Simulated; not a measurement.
**CoGe+ (triplet): from Hartree-Fock to the top rungs, def2-TZVPP**

How much of the correlation energy of CoGe+ (triplet) does each wave-function method recover here?

Computed with an electronic-structure code, Gaussian basis. Level: def2-TZVPP, core rule «outside noble gas», up to 23 orbitals frozen.

Plan: UHF; CCSD(T) on ROHF; CCSD(T) on UHF.

6 further runs of the same task are left out: 6 set aside as unsound or not needed.

## (1) The system

The geometry is a PBE0/def2-TZVP stationary point (not a proven minimum) of the parent state, kept for this charge and spin. No spin-orbit coupling is included. The filled d shell of Ge may be among the frozen orbitals whatever the setting's name suggests; the logs give the count.

2 atoms, charge 1, spin multiplicity 3.

Atoms are counted from 1 here; the program's logs count them from 0.

Bond lengths: Co1–Ge2 2.243 Å.

In the tables R marks a restricted open-shell determinant and U an unrestricted one; energies count from the table's Hartree-Fock row.

## (2) UHF

File in.yaml:

```yaml
crystal:
  periodic: [false, false, false]
  atoms:
    - {symbol: Co, position_ang: [0.000000, 0.000000, 0.000000]}
    - {symbol: Ge, position_ang: [0.000000, 0.000000, 2.243000]}
basis:
  gaussian: {orbitals: def2-TZVPP}
total_charge: 1
magnetization: {spin_polarized: true, initial_magnetization: 2}
hamiltonian: {xc: hf}
output: {orbitals: {seedname: orbitals}}
```

Started as:

```console
$ dft run in.yaml --threads 1 --pin off --events-out ev --progress --plain --max-ram 4096MiB --backend cpu
```

The log of the run:

```text
Functional definition: HF
  name "HF"
  cite "Fock, Z. Phys. 61, 126 (1930) doi:10.1007/BF01340294"
  parent pbe
  exchange = exact_x
  correlation = 0
776 factors; integrals over basis functions are off by at most 1.2e-3 eV
mean field evaluation 1: about -93975.5040 eV, gradient 1.7e2 eV
mean field evaluation 2: about -93975.5991 eV, gradient 1.7e2 eV
mean field evaluation 4: about -93992.6149 eV, gradient 1.3e2 eV
mean field evaluation 8: about -94050.5012 eV, gradient 3.4e1 eV
mean field evaluation 16: about -94055.0022 eV, gradient 3.3e-1 eV
mean field evaluation 32: about -94055.1275 eV, gradient 1.3e0 eV
mean field evaluation 64: about -94055.5476 eV, gradient 7.6e-2 eV
mean field evaluation 96: about -94049.7479 eV, gradient 2.2e1 eV
mean field evaluation 128: about -94055.4754 eV, gradient 1.2e0 eV
mean field evaluation 160: about -94055.5162 eV, gradient 5.7e-1 eV
mean field evaluation 192: about -94052.8796 eV, gradient 2.1e0 eV
mean field evaluation 224: about -94053.3140 eV, gradient 4.3e0 eV
mean field evaluation 256: about -94050.7264 eV, gradient 6.0e0 eV
mean field evaluation 288: about -94054.7323 eV, gradient 6.0e0 eV
mean field evaluation 320: about -94053.3518 eV, gradient 1.9e1 eV
mean field evaluation 352: about -94055.4606 eV, gradient 1.9e-1 eV
mean field evaluation 384: about -94051.7938 eV, gradient 3.3e1 eV
mean field evaluation 416: about -94048.9936 eV, gradient 4.3e1 eV
mean field evaluation 448: about -94051.0517 eV, gradient 3.3e1 eV
mean field evaluation 480: about -94052.9487 eV, gradient 1.2e0 eV
mean field evaluation 512: about -94054.3792 eV, gradient 1.2e-1 eV
mean field evaluation 544: about -94054.4810 eV, gradient 6.8e-1 eV
mean field evaluation 576: about -94042.4043 eV, gradient 5.2e1 eV
mean field evaluation 608: about -94051.5489 eV, gradient 9.0e0 eV
mean field evaluation 640: about -94054.7738 eV, gradient 8.2e-2 eV
mean field -94055.63795121 eV, -3456.4809415059 hartree, gradient 3.2e-6 eV, S^2 3.356329; 17 other end points of the search recorded, 0 dependent functions left out
reference -94055.63795121 eV, -3456.4809415059 hartree; 30, 28 occupied and 82, 84 virtual orbitals, 776 factors
Total energy: -94055.63795121 eV, -3456.4809415059 hartree
```

Run time: 69 s. Hardware: 1 thread of AMD EPYC 7R13, shared host; peak memory 0.37 GiB.

From the report: ⟨S²⟩ of the determinant 3.356 (pure triplet: 2.00). The determinant is far from a pure spin state, so its energy mixes those of several spin states (harmless only where they are near-degenerate, as at dissociation).

## (3) CCSD(T) on ROHF

File in.yaml:

```yaml
crystal:
  periodic: [false, false, false]
  atoms:
    - {symbol: Co, position_ang: [0.000000, 0.000000, 0.000000]}
    - {symbol: Ge, position_ang: [0.000000, 0.000000, 2.243000]}
basis:
  gaussian: {orbitals: def2-TZVPP}
total_charge: 1
magnetization: {spin_polarized: false, initial_magnetization: 2}
correlation: {method: ccsd_t, electrons: outside_noble_gas}
output: {forces: true}
```

Started as:

```console
$ dft run in.yaml --threads 2 --pin off --events-out ev --progress --plain --max-ram 24576MiB --backend cuda --devices 0, --max-vram 18GiB
```

The log of the run:

```text
Functional definition: HF
  name "HF"
  cite "Fock, Z. Phys. 61, 126 (1930) doi:10.1007/BF01340294"
  parent pbe
  exchange = exact_x
  correlation = 0
776 factors; integrals over basis functions are off by at most 1.2e-3 eV
mean field evaluation 1: about -93970.5748 eV, gradient 2.4e2 eV
mean field evaluation 2: about -93970.6659 eV, gradient 2.4e2 eV
mean field evaluation 4: about -93998.9774 eV, gradient 1.6e2 eV
mean field evaluation 8: about -94049.1531 eV, gradient 4.1e1 eV
mean field evaluation 16: about -94052.0031 eV, gradient 1.9e-1 eV
mean field evaluation 32: about -94052.1152 eV, gradient 5.0e0 eV
mean field evaluation 64: about -94050.3671 eV, gradient 4.4e0 eV
mean field evaluation 96: about -94050.5543 eV, gradient 1.3e-6 eV
mean field evaluation 128: about -94053.9403 eV, gradient 1.1e0 eV
mean field evaluation 160: about -94053.9210 eV, gradient 7.3e-2 eV
mean field evaluation 192: about -94050.6434 eV, gradient 1.2e0 eV
mean field evaluation 224: about -94054.1227 eV, gradient 1.4e0 eV
mean field evaluation 256: about -94054.1325 eV, gradient 3.0e0 eV
mean field evaluation 288: about -94053.1666 eV, gradient 1.8e-2 eV
mean field evaluation 320: about -94047.0410 eV, gradient 5.6e1 eV
mean field evaluation 352: about -94054.1410 eV, gradient 1.1e-6 eV
mean field evaluation 384: about -94050.5543 eV, gradient 9.7e-3 eV
mean field evaluation 416: about -94053.6402 eV, gradient 3.6e-3 eV
mean field evaluation 448: about -94053.9211 eV, gradient 6.3e-4 eV
mean field evaluation 480: about -94052.9289 eV, gradient 1.3e-2 eV
mean field evaluation 512: about -94051.6379 eV, gradient 3.6e-2 eV
mean field evaluation 544: about -94051.6318 eV, gradient 1.3e-3 eV
mean field evaluation 576: about -94051.9928 eV, gradient 2.9e-1 eV
mean field evaluation 608: about -94051.5772 eV, gradient 1.7e-3 eV
mean field evaluation 640: about -94051.3226 eV, gradient 1.8e-1 eV
mean field evaluation 672: about -94051.3067 eV, gradient 6.1e0 eV
mean field evaluation 704: about -94051.3271 eV, gradient 1.5e0 eV
mean field evaluation 736: about -94050.6210 eV, gradient 1.5e1 eV
mean field evaluation 768: about -94047.8133 eV, gradient 5.5e1 eV
mean field evaluation 800: about -94051.5436 eV, gradient 1.5e0 eV
mean field evaluation 832: about -94051.0107 eV, gradient 3.0e-3 eV
mean field evaluation 864: about -94051.5508 eV, gradient 1.0e0 eV
mean field evaluation 896: about -94050.5211 eV, gradient 1.2e1 eV
mean field evaluation 928: about -94050.9004 eV, gradient 9.2e-4 eV
mean field evaluation 960: about -94051.6178 eV, gradient 2.3e0 eV
mean field evaluation 992: about -94051.4357 eV, gradient 5.7e-1 eV
mean field evaluation 1024: about -94050.6843 eV, gradient 1.5e0 eV
mean field evaluation 1056: about -94051.4408 eV, gradient 4.5e-3 eV
mean field evaluation 1088: about -94050.5543 eV, gradient 1.6e-3 eV
mean field evaluation 1120: about -94049.6845 eV, gradient 3.6e0 eV
mean field evaluation 1152: about -94051.8783 eV, gradient 8.6e-1 eV
mean field evaluation 1184: about -94054.1379 eV, gradient 1.9e-1 eV
mean field evaluation 1216: about -94054.1410 eV, gradient 1.1e-2 eV
mean field evaluation 1248: about -94052.0033 eV, gradient 5.6e-2 eV
mean field evaluation 1280: about -94053.9209 eV, gradient 7.9e-2 eV
mean field evaluation 1312: about -94052.0032 eV, gradient 8.5e-2 eV
mean field evaluation 1344: about -94053.4790 eV, gradient 2.4e0 eV
mean field evaluation 1376: about -94053.6402 eV, gradient 4.2e-2 eV
mean field evaluation 1408: about -94053.9210 eV, gradient 4.6e-2 eV
mean field evaluation 1440: about -94052.1496 eV, gradient 6.2e0 eV
mean field evaluation 1472: about -94050.0628 eV, gradient 2.5e0 eV
mean field evaluation 1504: about -94050.8034 eV, gradient 2.4e0 eV
mean field evaluation 1536: about -94050.7799 eV, gradient 2.0e1 eV
mean field evaluation 1568: about -94054.1410 eV, gradient 7.9e-4 eV
mean field evaluation 1600: about -94053.8867 eV, gradient 7.6e-1 eV
mean field evaluation 1632: about -94053.6402 eV, gradient 2.1e-3 eV
mean field evaluation 1664: about -94052.3671 eV, gradient 1.2e-1 eV
mean field evaluation 1696: about -94053.1462 eV, gradient 3.7e0 eV
mean field evaluation 1728: about -94051.4527 eV, gradient 7.0e0 eV
mean field evaluation 1760: about -94051.6120 eV, gradient 1.3e0 eV
mean field evaluation 1792: about -94051.6318 eV, gradient 1.0e-2 eV
mean field evaluation 1824: about -94051.5835 eV, gradient 6.5e-1 eV
mean field evaluation 1856: about -94051.5772 eV, gradient 5.2e-3 eV
mean field evaluation 1888: about -94051.5865 eV, gradient 1.8e-1 eV
mean field evaluation 1920: about -94051.4632 eV, gradient 4.5e-1 eV
mean field evaluation 1952: about -94051.2670 eV, gradient 8.0e-4 eV
mean field evaluation 1984: about -94050.8818 eV, gradient 3.5e-3 eV
mean field evaluation 2016: about -94050.8817 eV, gradient 4.1e-2 eV
mean field evaluation 2048: about -94050.0972 eV, gradient 1.9e1 eV
mean field evaluation 2080: about -94054.1231 eV, gradient 4.2e-1 eV
mean field evaluation 2112: about -94053.9210 eV, gradient 4.2e-2 eV
mean field evaluation 2144: about -94053.9211 eV, gradient 3.8e-2 eV
mean field evaluation 2176: about -94052.3671 eV, gradient 7.7e-3 eV
mean field evaluation 2208: about -94053.7838 eV, gradient 1.8e0 eV
mean field evaluation 2240: about -94053.1666 eV, gradient 8.4e-4 eV
mean field evaluation 2272: about -94051.6638 eV, gradient 4.5e0 eV
mean field evaluation 2304: about -94053.6402 eV, gradient 4.0e-6 eV
mean field evaluation 2336: about -94051.2670 eV, gradient 8.0e-4 eV
mean field -94054.14103973 eV, -3456.4259310234 hartree, gradient 1.1e-6 eV, S^2 2.000000; 35 other end points of the search recorded, 0 dependent functions left out
mean field evaluation 2368: about -94055.0175 eV, gradient 9.0e-5 eV
mean field evaluation 2400: about -94055.5515 eV, gradient 2.7e0 eV
mean field evaluation 2432: about -94054.0921 eV, gradient 1.3e1 eV
mean field evaluation 2464: about -94055.5804 eV, gradient 3.6e0 eV
mean field evaluation 2496: about -94055.2674 eV, gradient 3.1e0 eV
mean field evaluation 2528: about -94053.5009 eV, gradient 1.2e1 eV
mean field evaluation 2560: about -94055.3580 eV, gradient 2.9e0 eV
mean field evaluation 2592: about -94055.3763 eV, gradient 3.5e-2 eV
mean field evaluation 2624: about -94053.3096 eV, gradient 3.4e0 eV
mean field evaluation 2656: about -94053.1430 eV, gradient 5.1e-2 eV
mean field evaluation 2688: about -94053.8861 eV, gradient 1.1e0 eV
mean field evaluation 2720: about -94053.6416 eV, gradient 1.4e1 eV
mean field evaluation 2752: about -94054.3808 eV, gradient 2.2e-2 eV
mean field evaluation 2784: about -94054.7702 eV, gradient 1.2e-1 eV
mean field evaluation 2816: about -94055.6248 eV, gradient 4.8e-1 eV
mean field evaluation 2848: about -94055.5600 eV, gradient 3.6e-1 eV
mean field evaluation 2880: about -94055.4195 eV, gradient 4.6e0 eV
mean field evaluation 2912: about -94052.8484 eV, gradient 2.7e0 eV
mean field evaluation 2944: about -94054.0755 eV, gradient 7.8e-1 eV
mean field evaluation 2976: about -94054.1410 eV, gradient 1.7e-5 eV
determinant -94054.14103973 eV, -3456.4259310234 hartree, with singles and doubles -94064.90215706 eV, -3456.8213947912 hartree
determinant -94053.92108638 eV, -3456.4178478869 hartree, with singles and doubles -94064.52144225 eV, -3456.8074037801 hartree
determinant -94053.64023905 eV, -3456.4075269379 hartree, with singles and doubles -94064.40900000 eV, -3456.8032716035 hartree
determinant -94053.16656399 eV, -3456.3901197007 hartree, with singles and doubles -94063.70884469 eV, -3456.7775413707 hartree
determinant -94052.92888697 eV, -3456.3813852313 hartree, with singles and doubles -94064.06235145 eV, -3456.7905325045 hartree
determinant -94052.36705477 eV, -3456.3607382788 hartree, with singles and doubles -94063.38531362 eV, -3456.7656518230 hartree
determinant -94052.00505747 eV, -3456.3474351235 hartree, with singles and doubles -94061.63574582 eV, -3456.7013563924 hartree
determinant -94052.00332038 eV, -3456.3473712865 hartree, with singles and doubles -94061.64805631 eV, -3456.7018087945 hartree
determinant -94051.99655554 eV, -3456.3471226830 hartree, with singles and doubles -94062.50758639 eV, -3456.7333959424 hartree
determinant -94051.76867821 eV, -3456.3387483459 hartree, with singles and doubles -94062.47462827 eV, -3456.7321847538 hartree
determinant -94051.63794386 eV, -3456.3339439471 hartree, with singles and doubles -94061.60763083 eV, -3456.7003231852 hartree
determinant -94051.63180658 eV, -3456.3337184061 hartree, with singles and doubles -94061.59739026 eV, -3456.6999468513 hartree
determinant -94051.63091835 eV, -3456.3336857643 hartree, with singles and doubles -94060.80322180 eV, -3456.6707616987 hartree
determinant -94051.60055556 eV, -3456.3325699523 hartree, with singles and doubles -94062.07180858 eV, -3456.7173814032 hartree
determinant -94051.58564686 eV, -3456.3320220676 hartree, with singles and doubles -94061.62625042 eV, -3456.7010074429 hartree
determinant -94051.57722408 eV, -3456.3317125362 hartree, with singles and doubles -94062.03843890 eV, -3456.7161550899 hartree
determinant -94051.44076284 eV, -3456.3266976780 hartree, with singles and doubles -94060.82281982 eV, -3456.6714819127 hartree
determinant -94051.39458574 eV, -3456.3250007008 hartree, with singles and doubles -94062.09365211 eV, -3456.7181841381 hartree
determinant -94051.26701060 eV, -3456.3203124012 hartree, with singles and doubles -94061.49965890 eV, -3456.6963552901 hartree
determinant -94051.01069737 eV, -3456.3108930638 hartree, with singles and doubles -94060.55798360 eV, -3456.6617493610 hartree
determinant -94050.90044789 eV, -3456.3068414701 hartree, with singles and doubles -94060.46735676 eV, -3456.6584188861 hartree
determinant -94050.88179615 eV, -3456.3061560312 hartree, with singles and doubles -94061.18216375 eV, -3456.6846875584 hartree
determinant -94050.69816168 eV, -3456.2994075888 hartree, with singles and doubles -94060.26621227 eV, -3456.6510269627 hartree
determinant -94050.55434936 eV, -3456.2941225835 hartree, with singles and doubles -94060.11235482 eV, -3456.6453728056 hartree
determinant -94054.14103973 eV, -3456.4259310234 hartree, with singles and doubles -94064.90111947 eV, -3456.8213566606 hartree
determinant -94053.92108638 eV, -3456.4178478869 hartree, with singles and doubles -94064.43141065 eV, -3456.8040951798 hartree
determinant -94053.64023905 eV, -3456.4075269379 hartree, with singles and doubles -94064.31165869 eV, -3456.7996943764 hartree
unrestricted determinant -94055.63795121 eV, -3456.4809415059 hartree, S^2 3.3563
23 core orbitals not correlated: weight in the atoms' cores, before any rotation towards them, 1.000 or more for the frozen orbitals, at most 0.000 for the correlated occupied ones
reference -94054.14103973 eV, -3456.4259310234 hartree; 7, 5 occupied and 82, 84 virtual orbitals, 776 factors
second order -10.73771392 eV of doubles, -0.03567686 eV of singles
cycle   1  -10.76008395 eV  change   -4.2e-6 eV  update   5.9e-6
cycle   2  -10.76008131 eV  change    2.6e-6 eV  update   5.0e-6
cycle   3  -10.76008735 eV  change   -6.0e-6 eV  update   4.5e-6
cycle   4  -10.76008825 eV  change   -8.9e-7 eV  update   2.8e-6
cycle   5  -10.76009459 eV  change   -6.3e-6 eV  update   2.2e-6
cycle   6  -10.76009828 eV  change   -3.7e-6 eV  update   1.4e-6
cycle   7  -10.76010260 eV  change   -4.3e-6 eV  update   1.1e-6
cycle   8  -10.76010390 eV  change   -1.3e-6 eV  update   6.3e-7
cycle   9  -10.76010463 eV  change   -7.4e-7 eV  update   4.3e-7
cycle  10  -10.76010500 eV  change   -3.6e-7 eV  update   2.6e-7
cycle  11  -10.76010523 eV  change   -2.3e-7 eV  update   2.2e-7
cycle  12  -10.76010542 eV  change   -1.8e-7 eV  update   2.0e-7
cycle   1  -10.76010764 eV  update   3.7e-7
cycle   2  -10.76010761 eV  change    3.3e-8 eV  update   3.1e-7
cycle   3  -10.76010823 eV  change   -6.3e-7 eV  update   2.4e-7
cycle   4  -10.76010877 eV  change   -5.3e-7 eV  update   2.3e-7
cycle   5  -10.76010908 eV  change   -3.1e-7 eV  update   1.9e-7
cycle   6  -10.76010924 eV  change   -1.6e-7 eV  update   1.6e-7
cycle   7  -10.76010939 eV  change   -1.5e-7 eV  update   1.5e-7
cycle   8  -10.76010949 eV  change   -1.1e-7 eV  update   1.3e-7
cycle   9  -10.76010956 eV  change   -6.4e-8 eV  update   1.3e-7
cycle  10  -10.76010956 eV  change   -5.9e-9 eV  update   1.2e-7
cycle  11  -10.76010957 eV  change   -7.2e-9 eV  update   1.2e-7
cycle  12  -10.76010954 eV  change    3.2e-8 eV  update   1.2e-7
cycle  13  -10.76010949 eV  change    4.6e-8 eV  update   1.1e-7
cycle  14  -10.76010945 eV  change    4.2e-8 eV  update   1.1e-7
cycle  15  -10.76010938 eV  change    7.5e-8 eV  update   1.0e-7
cycle  16  -10.76010936 eV  change    1.3e-8 eV  update   1.0e-7
perturbative correction -0.73662720 eV, -0.0270705505 hartree
the calculation of the forces begins
Total energy: -94065.63777629 eV, -3456.8484282994 hartree
Atom 0 at     0.000000     0.000000     0.000000 Å, force     0.000000    -0.000000    -0.182672 eV/Å
Atom 1 at     0.000000     0.000000     2.243000 Å, force    -0.000000     0.000000     0.182672 eV/Å
Dipole moment:     0.000000    -0.000000    -0.459175 e Å
```

Run time: 75 s. Hardware: 1 × H100 (card shared with other runs) with 2 threads of AMD EPYC 7R13, shared host; peak host memory 1 GiB.

From the report: correlation -11.4967 eV; T1 0.092; largest double amplitude 0.08.

(Part 1 of 2 ends here.)
